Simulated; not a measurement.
# BN: relaxation, part 3 of 4

Where does the structure settle? Runs: cell and atoms relaxed (PAW); cell relaxed at 2 GPa (PAW); cell relaxed at 4 GPa (PAW); cell relaxed at 7 GPa (PAW); cell relaxed at 10 GPa (PAW); cell relaxed at 15 GPa (PAW).

DFT r²SCAN. Earlier steps stand in the parts before.

## Step 5: More of the same log: cell relaxed at 4 GPa

The COD entry's cell or inner coordinates are ideal or old and differ from later refinements, so a difference from it is no clean test against experiment.

Output, continued:

```text
relax step   4: F+E_penalty+E_count = -1088.21250494 eV  Δ(F+E_penalty+E_count) = -3.824e-3 eV  max|allowed force component| = 1.631e-15 eV/Å  Δτ_max = 0.0000 Å  P = +3.992 GPa  Ω = 33.509 Å³  energy of the carried Pulay correction = +1.180e-3 eV  (4 SCF iters, dr2 threshold 3.09e-7 eV, accepted)
Crystal: 4 atoms, lattice volume = 33.480 Å³
iter 1 solved again at ethr=4.40e-8 eV; its pass at ethr=3.10e-3 eV (dr2=7.05e-6 eV) is discarded
SCF iter   1: F=—  HF=-1088.211770 eV  |F-HF|=—  |Δ(HF+E_count)|=         —  Δρ=1.04e-4  dr2=4.98e-6  dr2_τ=7.10e-6  ethr=4.40e-8  ⟨swp⟩=2.2  Hψ=3020  notcnv=0  defer=15
preconditioner: auto → none  [insulator: Δε(μ)=4.715 eV  Ē_g=17.134 eV  n_scr=4 (ndim 8)  ℏωp=25.7 eV  f_vac=0.003  ε∞_Penn≈3.2]
SCF iter   2: F=—  HF=-1088.211782 eV  |F-HF|=—  |Δ(HF+E_count)|=   1.23e-5  Δρ=4.81e-5  dr2=5.89e-7  dr2_τ=9.24e-8  ethr=3.11e-8  ⟨swp⟩=2.0  Hψ=864  notcnv=0  defer=30
SCF iter   3: F=—  HF=-1088.211783 eV  |F-HF|=—  |Δ(HF+E_count)|=   2.04e-7  Δρ=1.54e-5  dr2=6.21e-8  dr2_τ=1.13e-8  ethr=3.68e-9  ⟨swp⟩=2.3  Hψ=860  notcnv=0  defer=36
SCF iter   4: F=-1088.211783 eV  HF=-1088.211783 eV  |F-HF|=5.55e-10  |Δ(HF+E_count)|=   2.61e-8  Δρ=3.88e-6  dr2=2.32e-9  dr2_τ=3.21e-10  ethr=5.72e-11  ⟨swp⟩=7.9  Hψ=2764  notcnv=0
SCF 5 converged in 4 iterations: F = -1088.211783 eV  dr2 = 2.32e-9
relax step   5: F+E_penalty+E_count = -1088.21178268 eV  Δ(F+E_penalty+E_count) = +7.223e-4 eV  max|allowed force component| = 1.184e-15 eV/Å  Δτ_max = 0.0000 Å  P = +4.000 GPa  Ω = 33.480 Å³  energy of the carried Pulay correction = +1.190e-3 eV  (4 SCF iters, dr2 threshold 9.15e-9 eV, accepted)
Basis set: ecut = 500 eV, 857 PW (Γ), exchange–correlation on 80×80×192 points (64 copies of the dense FFT grid, shifted against one another)
Initial wavefunctions: pseudopotential atomic-orbital guess (no wavefunctions were taken with the density)
iter 1 solved again at ethr=1.69e-8 eV; its pass at ethr=3.10e-3 eV (dr2=2.70e-6 eV) is discarded
SCF iter   1: F=—  HF=-1088.210646 eV  |F-HF|=—  |Δ(HF+E_count)|=         —  Δρ=2.40e-4  dr2=1.74e-6  dr2_τ=9.46e-6  ethr=1.69e-8  ⟨swp⟩=3.1  Hψ=4149  notcnv=0  defer=84
preconditioner: auto → none  [insulator: Δε(μ)=4.714 eV  Ē_g=17.132 eV  n_scr=4 (ndim 8)  ℏωp=25.7 eV  f_vac=0.003  ε∞_Penn≈3.2]
SCF iter   2: F=—  HF=-1088.210655 eV  |F-HF|=—  |Δ(HF+E_count)|=   8.75e-6  Δρ=1.19e-4  dr2=4.19e-7  dr2_τ=7.97e-7  ethr=1.09e-8  ⟨swp⟩=2.2  Hψ=838  notcnv=0  defer=48
SCF iter   3: F=—  HF=-1088.210657 eV  |F-HF|=—  |Δ(HF+E_count)|=   2.69e-6  Δρ=7.29e-6  dr2=1.21e-8  dr2_τ=3.05e-9  ethr=2.62e-9  ⟨swp⟩=2.0  Hψ=824  notcnv=0  defer=48
SCF iter   4: F=—  HF=-1088.210657 eV  |F-HF|=—  |Δ(HF+E_count)|=   3.14e-9  Δρ=2.90e-6  dr2=7.86e-10  dr2_τ=4.36e-10  ethr=7.55e-11  ⟨swp⟩=2.0  Hψ=840  notcnv=0  defer=49
SCF iter   5: F=-1088.210657 eV  HF=-1088.210657 eV  |F-HF|=4.46e-11  |Δ(HF+E_count)|=   1.39e-9  Δρ=5.10e-7  dr2=1.99e-11  dr2_τ=1.05e-11  ethr=1.00e-12  ⟨swp⟩=7.3  Hψ=3370  notcnv=0
SCF 6 converged in 5 iterations: F = -1088.210657 eV  dr2 = 1.99e-11
relax step   6: F+E_penalty+E_count = -1088.21065726 eV  Δ(F+E_penalty+E_count) = +1.125e-3 eV  max|allowed force component| = 1.089e-15 eV/Å  Δτ_max = 0.0000 Å  P = +4.012 GPa  Ω = 33.480 Å³  stress off target by 1.71e-2 GPa  SCF on the basis re-selected at this cell (its energy is not comparable with the rows above)  (5 SCF iters)
basis re-selected at this cell: Δ(F+E_penalty+E_count) = +1.125e-3 eV, ΔP = +0.011 GPa vs the last step (what re-selecting the basis moved, of the pressure what is left beyond the Pulay correction that the steps carried, after the strain that the cell walked since its last selection, with what the two solves' SCF thresholds leave and, on support functions, any second-order correction that the steps lacked; it is no measure of the basis error at this ecutwfc). The dense FFT grid was sized anew with the basis: this SCF ran on 20×20×48 points, the steps before it on 20×20×54, so part of this shift can come from that change (see relax.cell in the input reference). This SCF's stress stands 1.71e-2 GPa from its target on what of the cell is left free (relax.cell.stress_tol is 5.00e-2 GPa) and its largest allowed force component is 1.09e-15 eV/Å (relax.f_tol is 2.00e-3 eV/Å): within both
SCF converged after 5 iterations
Free energy (F): -1088.210657 eV
Harris-Foulkes:  -1088.210657 eV  (|F-HF|=4.46e-11)
Internal energy: -1088.210657 eV  (E = F + TS)
E sigma→0 (E₀):  -1088.210657 eV
Fermi energy:    5.352939 eV
--- Per-component energies (eV) ---
  E_band       = -35.407350
  E_kinetic    = 368.968117
  E_local      = -631.674014  (includes V_loc(G=0)·N_el)
  E_nonlocal   = 114.416433
  E_hartree    = 199.402304
  E_xc         = -182.562211
  E_vxc        = -253.055206  (∫ρ·V_xc dr)
  E_paw        = -419.838324  (= ΣΔE_a)
  E_vpaw       = -47.235209  (= ΣTr[D̂ρ^β])
  E_aug_tail   = 0.000038  (compensation charges beyond the density's cutoff)
  E_vtau       = 14.367873  (kinetic-family band-sum trace: ∫τ·v_τ [+ j·A + Jᵃ·Aᵃ] dr)
  E_ewald      = -536.826986
  E_core_change = -0.096013  (= ΣΔE_core)
  E_smearing   = -0.000000  (= −TS)
  E_closure    = 0.000000  (closes the sum)
  Σ components = -1088.210657   (vs F -1088.210657, Δ=0.00e0)
--- Forces (eV/Å), atoms counted from 1 ---
  atom   1  B      0.00000000    -0.00000000    -0.00000000
  atom   2  B      0.00000000     0.00000000     0.00000000
  atom   3  N     -0.00000000    -0.00000000    -0.00000000
  atom   4  N      0.00000000     0.00000000     0.00000000
  max |Σ_I F_I| component: 1.57e-16 eV/Å
--- Stress (GPa, compression-positive) ---
        4.017071      -0.000000       0.000000
        0.000000       4.017071       0.000000
        0.000000       0.000000       4.000882
  P = ⅓ Tr σ = 4.0117 GPa (40.117 kbar)
--- Band table (eV; the first three rows and the last of 42) ---
  k-point 0: bands = ["-13.6811", "-13.2133", "-1.4867", "1.4466", "3.9350", "3.9350", "4.0070", "4.0070", "11.4615", "17.2955", "17.7152", "17.7152"]
  k-point 1: bands = ["-13.6177", "-13.2875", "-1.1350", "0.9003", "3.9455", "3.9455", "3.9964", "3.9964", "12.3423", "16.3487", "17.7458", "17.7458"]
  k-point 2: bands = ["-13.4579", "-13.4579", "-0.2060", "-0.2060", "3.9709", "3.9709", "3.9709", "3.9709", "14.3418", "14.3418", "17.8214", "17.8214"]
  k-point 41: bands = ["-9.7477", "-9.7477", "-3.0375", "-3.0375", "-1.8514", "-1.8514", "5.0813", "5.0813", "10.7377", "10.7377", "18.0508", "18.0508"]
--- Relaxed structure (5 steps of the walk, 5 accepted, 1 SCFs on fresh bases) ---
  F+E_penalty+E_count = -1088.21065726 eV   max|allowed force component| = 1.089e-15 eV/Å   (the final SCF, on the basis selected at the relaxed cell)
  cell:  # Å, volume = 33.4798 Å³
    - [2.492767832649776, 9.617078040081413e-35, -3.846831216032565e-34]
    - [-1.246383916324888, 2.1588002688113828, 1.9234156080162824e-34]
    - [2.1140767720926643e-33, 0.0, 6.221410573438535]
  atoms:
    - { symbol: B, position: [0.33333333333333337, 0.6666666666666667, 0.24999999999999997] }
    - { symbol: B, position: [0.6666666666666667, 0.33333333333333337, 0.7499999999999999] }
    - { symbol: N, position: [0.33333333333333337, 0.6666666666666667, 0.7499999999999999] }
    - { symbol: N, position: [0.6666666666666667, 0.33333333333333337, 0.24999999999999997] }
```

It took 7.6 s on 1 thread of Intel Xeon 6975P-C (Granite Rapids), shared host; peak memory 0.46 GiB.

The steps of the relaxation:

```tsv
step	energy from step 1 (eV/cell)	largest force component (eV/Å)	pressure (GPa)	volume (Å³)
1	0.0000	0.0000	0.00	37.22
2	0.0087	0.0000	2.31	35.24
3	0.0406	0.0000	4.30	33.36
4	0.0367	0.0000	3.99	33.51
5	0.0375	0.0000	4.00	33.48
6	0.0386	0.0000	4.01	33.48
```

Step 1 is the start. Step 6 repeats the geometry before on a plane-wave basis chosen anew for that cell, so the energy can jump there without any move; the table keeps such jumps.

| input's cell | before | after | change |
| --- | --- | --- | --- |
| a (Å) | 2.501 | 2.493 | -0.3 % |
| b (Å) | 2.501 | 2.493 | -0.3 % |
| c (Å) | 6.872 | 6.221 | -9.5 % |
| volume (Å³/atom) | 9.31 | 8.37 | -10.1 % |

## Step 6: Cell relaxed at 7 GPa, PAW

Input file input.yaml:

```yaml
crystal:
  lattice:
    - [2.50094019846, 0.0, 0.0]
    - [-1.25047009923, 2.16587774521, 0.0]
    - [0.0, 0.0, 6.87212316454]
  atoms:
    - { symbol: B, position: [0.333333333333, 0.666666666667, 0.25] }
    - { symbol: B, position: [0.666666666667, 0.333333333333, 0.75] }
    - { symbol: "N", position: [0.333333333333, 0.666666666667, 0.75] }
    - { symbol: "N", position: [0.666666666667, 0.333333333333, 0.25] }
kpoints:
  mp_grid: { grid: [10, 10, 4] }
scf:
  occupations: { method: fixed }
hamiltonian:
  xc: r2scan
  pseudopotentials: { kind: paw }
relax:
  f_tol: 0.002
  max_steps: 80
  cell: { p_target: 7 }
output:
  forces: true
  stress: true
```

Run with:

```sh
dft run input.yaml --threads 1 --pin off --max-ram 3072MiB --backend cpu --events-out ev --progress --plain --runs-dir out
```

The program printed, cut to the lines that bear on the results:

```text
[...]
[... 4 set-up lines as earlier in the session ...]
[...]
Crystal: 4 atoms, lattice volume = 37.224 Å³
Basis set: ecut = 500 eV, 979 PW (Γ), exchange–correlation on 80×80×216 points (64 copies of the dense FFT grid, shifted against one another)
[...]
relax step   3: F+E_penalty+E_count = -1088.20331678 eV  Δ(F+E_penalty+E_count) = +3.467e-2 eV  max|allowed force component| = 5.713e-16 eV/Å  Δτ_max = 0.0000 Å  P = +6.267 GPa  Ω = 33.212 Å³  energy of the carried Pulay correction = +1.281e-3 eV  (6 SCF iters, dr2 threshold 4.00e-7 eV, accepted)
[...]
SCF iter   5: F=-1088.131605 eV  HF=-1088.131605 eV  |F-HF|=3.73e-7  |Δ(HF+E_count)|=   2.14e-6  Δρ=4.69e-5  dr2=3.67e-7  dr2_τ=3.66e-8  ethr=2.50e-9  ⟨swp⟩=3.2  Hψ=2066  notcnv=0
[...]
```

## Step 7: The output, continued: cell relaxed at 7 GPa

The log, continued:

```text
relax step   4: F+E_penalty+E_count = -1088.13160501 eV  Δ(F+E_penalty+E_count) = +7.171e-2 eV  max|allowed force component| = 1.040e-15 eV/Å  Δτ_max = 0.0000 Å  P = +8.092 GPa  Ω = 31.388 Å³  energy of the carried Pulay correction = +1.913e-3 eV  (5 SCF iters, dr2 threshold 4.00e-7 eV, accepted)
Crystal: 4 atoms, lattice volume = 32.012 Å³
Basis set: ecut = 500 eV, 843 PW (Γ), exchange–correlation on 80×80×216 points (64 copies of the dense FFT grid, shifted against one another)
iter 1 solved again at ethr=1.68e-5 eV; its pass at ethr=3.10e-3 eV (dr2=2.69e-3 eV) is discarded
SCF iter   1: F=—  HF=-1088.156291 eV  |F-HF|=—  |Δ(HF+E_count)|=         —  Δρ=2.61e-3  dr2=2.79e-3  dr2_τ=3.48e-3  ethr=1.68e-5  ⟨swp⟩=2.0  Hψ=3290  notcnv=0  defer=38
automatic band count: iteration 1 solves 11 bands in place of 12: the levels show a gap, and the empty bands left out lie too high to hold charge; the band table lists the bands solved (type scf.n_extra_bands for more)
preconditioner: auto → none  [insulator: Δε(μ)=4.701 eV  Ē_g=16.426 eV  n_scr=4 (ndim 8)  ℏωp=26.3 eV  f_vac=0.003  ε∞_Penn≈3.6]
SCF iter   2: F=—  HF=-1088.162244 eV  |F-HF|=—  |Δ(HF+E_count)|=   5.95e-3  Δρ=1.22e-3  dr2=3.44e-4  dr2_τ=5.18e-5  ethr=1.68e-5  ⟨swp⟩=2.4  Hψ=898  notcnv=0  defer=40
SCF iter   3: F=—  HF=-1088.162377 eV  |F-HF|=—  |Δ(HF+E_count)|=   1.33e-4  Δρ=3.77e-4  dr2=3.38e-5  dr2_τ=6.28e-6  ethr=2.15e-6  ⟨swp⟩=2.7  Hψ=859  notcnv=0  defer=41
SCF iter   4: F=—  HF=-1088.162394 eV  |F-HF|=—  |Δ(HF+E_count)|=   1.70e-5  Δρ=9.44e-5  dr2=1.26e-6  dr2_τ=1.70e-7  ethr=2.11e-7  ⟨swp⟩=2.0  Hψ=779  notcnv=0  defer=41
SCF iter   5: F=-1088.162395 eV  HF=-1088.162395 eV  |F-HF|=1.45e-8  |Δ(HF+E_count)|=   7.96e-7  Δρ=1.63e-5  dr2=6.32e-8  dr2_τ=4.83e-9  ethr=2.50e-9  ⟨swp⟩=4.8  Hψ=1729  notcnv=0
SCF 5 converged in 5 iterations: F = -1088.162395 eV  dr2 = 6.32e-8
relax step   5: F+E_penalty+E_count = -1088.16239500 eV  Δ(F+E_penalty+E_count) = -3.079e-2 eV  max|allowed force component| = 1.776e-15 eV/Å  Δτ_max = 0.0000 Å  P = +7.000 GPa  Ω = 32.012 Å³  energy of the carried Pulay correction = +1.693e-3 eV  (5 SCF iters, dr2 threshold 4.00e-7 eV, accepted)
Crystal: 4 atoms, lattice volume = 32.042 Å³
iter 1 solved again at ethr=4.89e-8 eV; its pass at ethr=3.10e-3 eV (dr2=7.82e-6 eV) is discarded
SCF iter   1: F=—  HF=-1088.163684 eV  |F-HF|=—  |Δ(HF+E_count)|=         —  Δρ=1.28e-4  dr2=5.55e-6  dr2_τ=8.17e-6  ethr=4.89e-8  ⟨swp⟩=2.4  Hψ=2960  notcnv=0  defer=9
automatic band count: iteration 1 solves 11 bands in place of 12: the levels show a gap, and the empty bands left out lie too high to hold charge; the band table lists the bands solved (type scf.n_extra_bands for more)
preconditioner: auto → none  [insulator: Δε(μ)=4.712 eV  Ē_g=16.453 eV  n_scr=4 (ndim 8)  ℏωp=26.2 eV  f_vac=0.000  ε∞_Penn≈3.5]
SCF iter   2: F=—  HF=-1088.163701 eV  |F-HF|=—  |Δ(HF+E_count)|=   1.70e-5  Δρ=6.87e-5  dr2=8.82e-7  dr2_τ=1.19e-7  ethr=3.47e-8  ⟨swp⟩=2.0  Hψ=821  notcnv=0  defer=19
SCF iter   3: F=—  HF=-1088.163701 eV  |F-HF|=—  |Δ(HF+E_count)|=   6.43e-7  Δρ=2.07e-5  dr2=9.35e-8  dr2_τ=1.77e-8  ethr=5.51e-9  ⟨swp⟩=2.4  Hψ=823  notcnv=0  defer=21
SCF iter   4: F=-1088.163701 eV  HF=-1088.163701 eV  |F-HF|=9.85e-11  |Δ(HF+E_count)|=   5.86e-8  Δρ=3.67e-6  dr2=2.46e-9  dr2_τ=3.54e-10  ethr=1.35e-10  ⟨swp⟩=4.7  Hψ=1742  notcnv=0
SCF 6 converged in 4 iterations: F = -1088.163701 eV  dr2 = 2.46e-9
relax step   6: F+E_penalty+E_count = -1088.16370128 eV  Δ(F+E_penalty+E_count) = -1.306e-3 eV  max|allowed force component| = 7.401e-16 eV/Å  Δτ_max = 0.0000 Å  P = +7.002 GPa  Ω = 32.042 Å³  energy of the carried Pulay correction = +1.682e-3 eV  (4 SCF iters, dr2 threshold 2.16e-8 eV, accepted)
Basis set: ecut = 500 eV, 843 PW (Γ), exchange–correlation on 80×80×180 points (64 copies of the dense FFT grid, shifted against one another)
[... 1 set-up line as earlier in the session ...]
iter 1 solved again at ethr=3.35e-8 eV; its pass at ethr=3.10e-3 eV (dr2=5.36e-6 eV) is discarded
SCF iter   1: F=—  HF=-1088.162026 eV  |F-HF|=—  |Δ(HF+E_count)|=         —  Δρ=3.44e-4  dr2=3.38e-6  dr2_τ=2.19e-5  ethr=3.35e-8  ⟨swp⟩=3.1  Hψ=4076  notcnv=0  defer=82
preconditioner: auto → none  [insulator: Δε(μ)=4.712 eV  Ē_g=17.294 eV  n_scr=4 (ndim 8)  ℏωp=26.2 eV  f_vac=0.000  ε∞_Penn≈3.3]
SCF iter   2: F=—  HF=-1088.162044 eV  |F-HF|=—  |Δ(HF+E_count)|=   1.78e-5  Δρ=1.70e-4  dr2=8.01e-7  dr2_τ=1.68e-6  ethr=2.11e-8  ⟨swp⟩=2.4  Hψ=843  notcnv=0  defer=40
SCF iter   3: F=—  HF=-1088.162049 eV  |F-HF|=—  |Δ(HF+E_count)|=   4.47e-6  Δρ=1.14e-5  dr2=2.43e-8  dr2_τ=7.67e-9  ethr=5.01e-9  ⟨swp⟩=2.0  Hψ=822  notcnv=0  defer=14
SCF iter   4: F=—  HF=-1088.162049 eV  |F-HF|=—  |Δ(HF+E_count)|=   1.18e-8  Δρ=4.21e-6  dr2=1.60e-9  dr2_τ=8.88e-10  ethr=1.52e-10  ⟨swp⟩=2.0  Hψ=840  notcnv=0  defer=14
SCF iter   5: F=-1088.162049 eV  HF=-1088.162049 eV  |F-HF|=8.80e-11  |Δ(HF+E_count)|=   2.71e-9  Δρ=7.04e-7  dr2=3.45e-11  dr2_τ=2.29e-11  ethr=1.00e-12  ⟨swp⟩=3.1  Hψ=2160  notcnv=0
SCF 7 converged in 5 iterations: F = -1088.162049 eV  dr2 = 3.45e-11
relax step   7: F+E_penalty+E_count = -1088.16204870 eV  Δ(F+E_penalty+E_count) = +1.653e-3 eV  max|allowed force component| = 7.413e-16 eV/Å  Δτ_max = 0.0000 Å  P = +7.022 GPa  Ω = 32.042 Å³  stress off target by 2.63e-2 GPa  SCF on the basis re-selected at this cell (its energy is not comparable with the rows above)  (5 SCF iters)
basis re-selected at this cell: Δ(F+E_penalty+E_count) = +1.653e-3 eV, ΔP = +0.019 GPa vs the last step (what re-selecting the basis moved, of the pressure what is left beyond the Pulay correction that the steps carried, after the strain that the cell walked since its last selection, with what the two solves' SCF thresholds leave and, on support functions, any second-order correction that the steps lacked; it is no measure of the basis error at this ecutwfc). The dense FFT grid was sized anew with the basis: this SCF ran on 20×20×45 points, the steps before it on 20×20×54, so part of this shift can come from that change (see relax.cell in the input reference). This SCF's stress stands 2.63e-2 GPa from its target on what of the cell is left free (relax.cell.stress_tol is 5.00e-2 GPa) and its largest allowed force component is 7.41e-16 eV/Å (relax.f_tol is 2.00e-3 eV/Å): within both
SCF converged after 5 iterations
Free energy (F): -1088.162049 eV
Harris-Foulkes:  -1088.162049 eV  (|F-HF|=8.80e-11)
Internal energy: -1088.162049 eV  (E = F + TS)
E sigma→0 (E₀):  -1088.162049 eV
Fermi energy:    5.860763 eV
--- Per-component energies (eV) ---
  E_band       = -27.566491
  E_kinetic    = 370.072164
  E_local      = -597.036351  (includes V_loc(G=0)·N_el)
  E_nonlocal   = 114.605663
  E_hartree    = 185.647155
  E_xc         = -182.906832
  E_vxc        = -253.470151  (∫ρ·V_xc dr)
  E_paw        = -419.945248  (= ΣΔE_a)
  E_vpaw       = -47.358479  (= ΣTr[D̂ρ^β])
  E_aug_tail   = 0.000037  (compensation charges beyond the density's cutoff)
  E_vtau       = 14.326339  (kinetic-family band-sum trace: ∫τ·v_τ [+ j·A + Jᵃ·Aᵃ] dr)
  E_ewald      = -558.502623
  E_core_change = -0.096013  (= ΣΔE_core)
  E_smearing   = -0.000000  (= −TS)
  E_closure    = 0.000000  (closes the sum)
  Σ components = -1088.162049   (vs F -1088.162049, Δ=0.00e0)
--- Forces (eV/Å), atoms counted from 1 ---
  atom   1  B      0.00000000    -0.00000000     0.00000000
  atom   2  B      0.00000000     0.00000000    -0.00000000
  atom   3  N      0.00000000    -0.00000000     0.00000000
  atom   4  N      0.00000000     0.00000000    -0.00000000
  max |Σ_I F_I| component: 7.40e-17 eV/Å
--- Stress (GPa, compression-positive) ---
        7.026279       0.000000       0.000000
        0.000000       7.026279       0.000000
        0.000000       0.000000       7.012033
  P = ⅓ Tr σ = 7.0215 GPa (70.215 kbar)
--- Relaxed structure (6 steps of the walk, 6 accepted, 1 SCFs on fresh bases) ---
  F+E_penalty+E_count = -1088.16204870 eV   max|allowed force component| = 7.413e-16 eV/Å   (the final SCF, on the basis selected at the relaxed cell)
  cell:  # Å, volume = 32.0421 Å³
    - [2.4874549747844776, 1.2262713668881154e-33, 1.5387324864130261e-33]
    - [-1.2437274873922388, 2.1541991989333384, -1.0307553177547579e-34]
    - [2.114076772092664e-33, 1.057038386046332e-33, 5.979712463580402]
  atoms:
    - { symbol: B, position: [0.3333333333333334, 0.6666666666666669, 0.25] }
    - { symbol: B, position: [0.6666666666666669, 0.3333333333333334, 0.75] }
    - { symbol: N, position: [0.3333333333333334, 0.6666666666666669, 0.75] }
    - { symbol: N, position: [0.6666666666666669, 0.3333333333333334, 0.25] }
```

Wall time 8.2 s (1 thread of Intel Xeon 6975P-C (Granite Rapids), shared host); peak memory 0.46 GiB.

Step by step:

```tsv
step	energy from step 1 (eV/cell)	largest force component (eV/Å)	pressure (GPa)	volume (Å³)
1	0.0000	0.0000	0.00	37.22
2	0.0112	0.0000	3.57	35.13
3	0.0459	0.0000	6.27	33.21
4	0.1176	0.0000	8.09	31.39
5	0.0868	0.0000	7.00	32.01
6	0.0855	0.0000	7.00	32.04
7	0.0872	0.0000	7.02	32.04
```

Step 1 is the start. Step 7 repeats the geometry before on a plane-wave basis chosen anew for that cell, so the energy can jump there without any move; the table keeps such jumps.

| input's cell | before | after | change |
| --- | --- | --- | --- |
| a (Å) | 2.501 | 2.487 | -0.5 % |
| b (Å) | 2.501 | 2.487 | -0.5 % |
| c (Å) | 6.872 | 5.980 | -13.0 % |
| volume (Å³/atom) | 9.31 | 8.01 | -13.9 % |

## Step 8: Cell relaxed at 10 GPa, PAW

Edit input.yaml of step 6 so:

```diff
@@ -20,3 +20,3 @@
   max_steps: 80
-  cell: { p_target: 7 }
+  cell: { p_target: 10 }
 output:
```

Run with:

```sh
dft run input.yaml --threads 1 --pin off --max-ram 3072MiB --backend cpu --events-out ev --progress --plain --runs-dir out
```

The program printed, cut to the lines that bear on the results:

```text
[...]
[... 4 set-up lines as earlier in the session ...]
[...]
Crystal: 4 atoms, lattice volume = 37.224 Å³
Basis set: ecut = 500 eV, 979 PW (Γ), exchange–correlation on 80×80×216 points (64 copies of the dense FFT grid, shifted against one another)
[...]
relax step   3: F+E_penalty+E_count = -1088.19577853 eV  Δ(F+E_penalty+E_count) = +3.859e-2 eV  max|allowed force component| = 2.370e-15 eV/Å  Δτ_max = 0.0000 Å  P = +8.161 GPa  Ω = 33.085 Å³  energy of the carried Pulay correction = +1.325e-3 eV  (6 SCF iters, dr2 threshold 4.00e-7 eV, accepted)
[...]
SCF iter   5: F=-1088.127452 eV  HF=-1088.127451 eV  |F-HF|=3.40e-7  |Δ(HF+E_count)|=   2.12e-6  Δρ=4.53e-5  dr2=3.45e-7  dr2_τ=3.43e-8  ethr=2.50e-9  ⟨swp⟩=3.1  Hψ=2048  notcnv=0
[...]
```

[end of part 3 of 4]
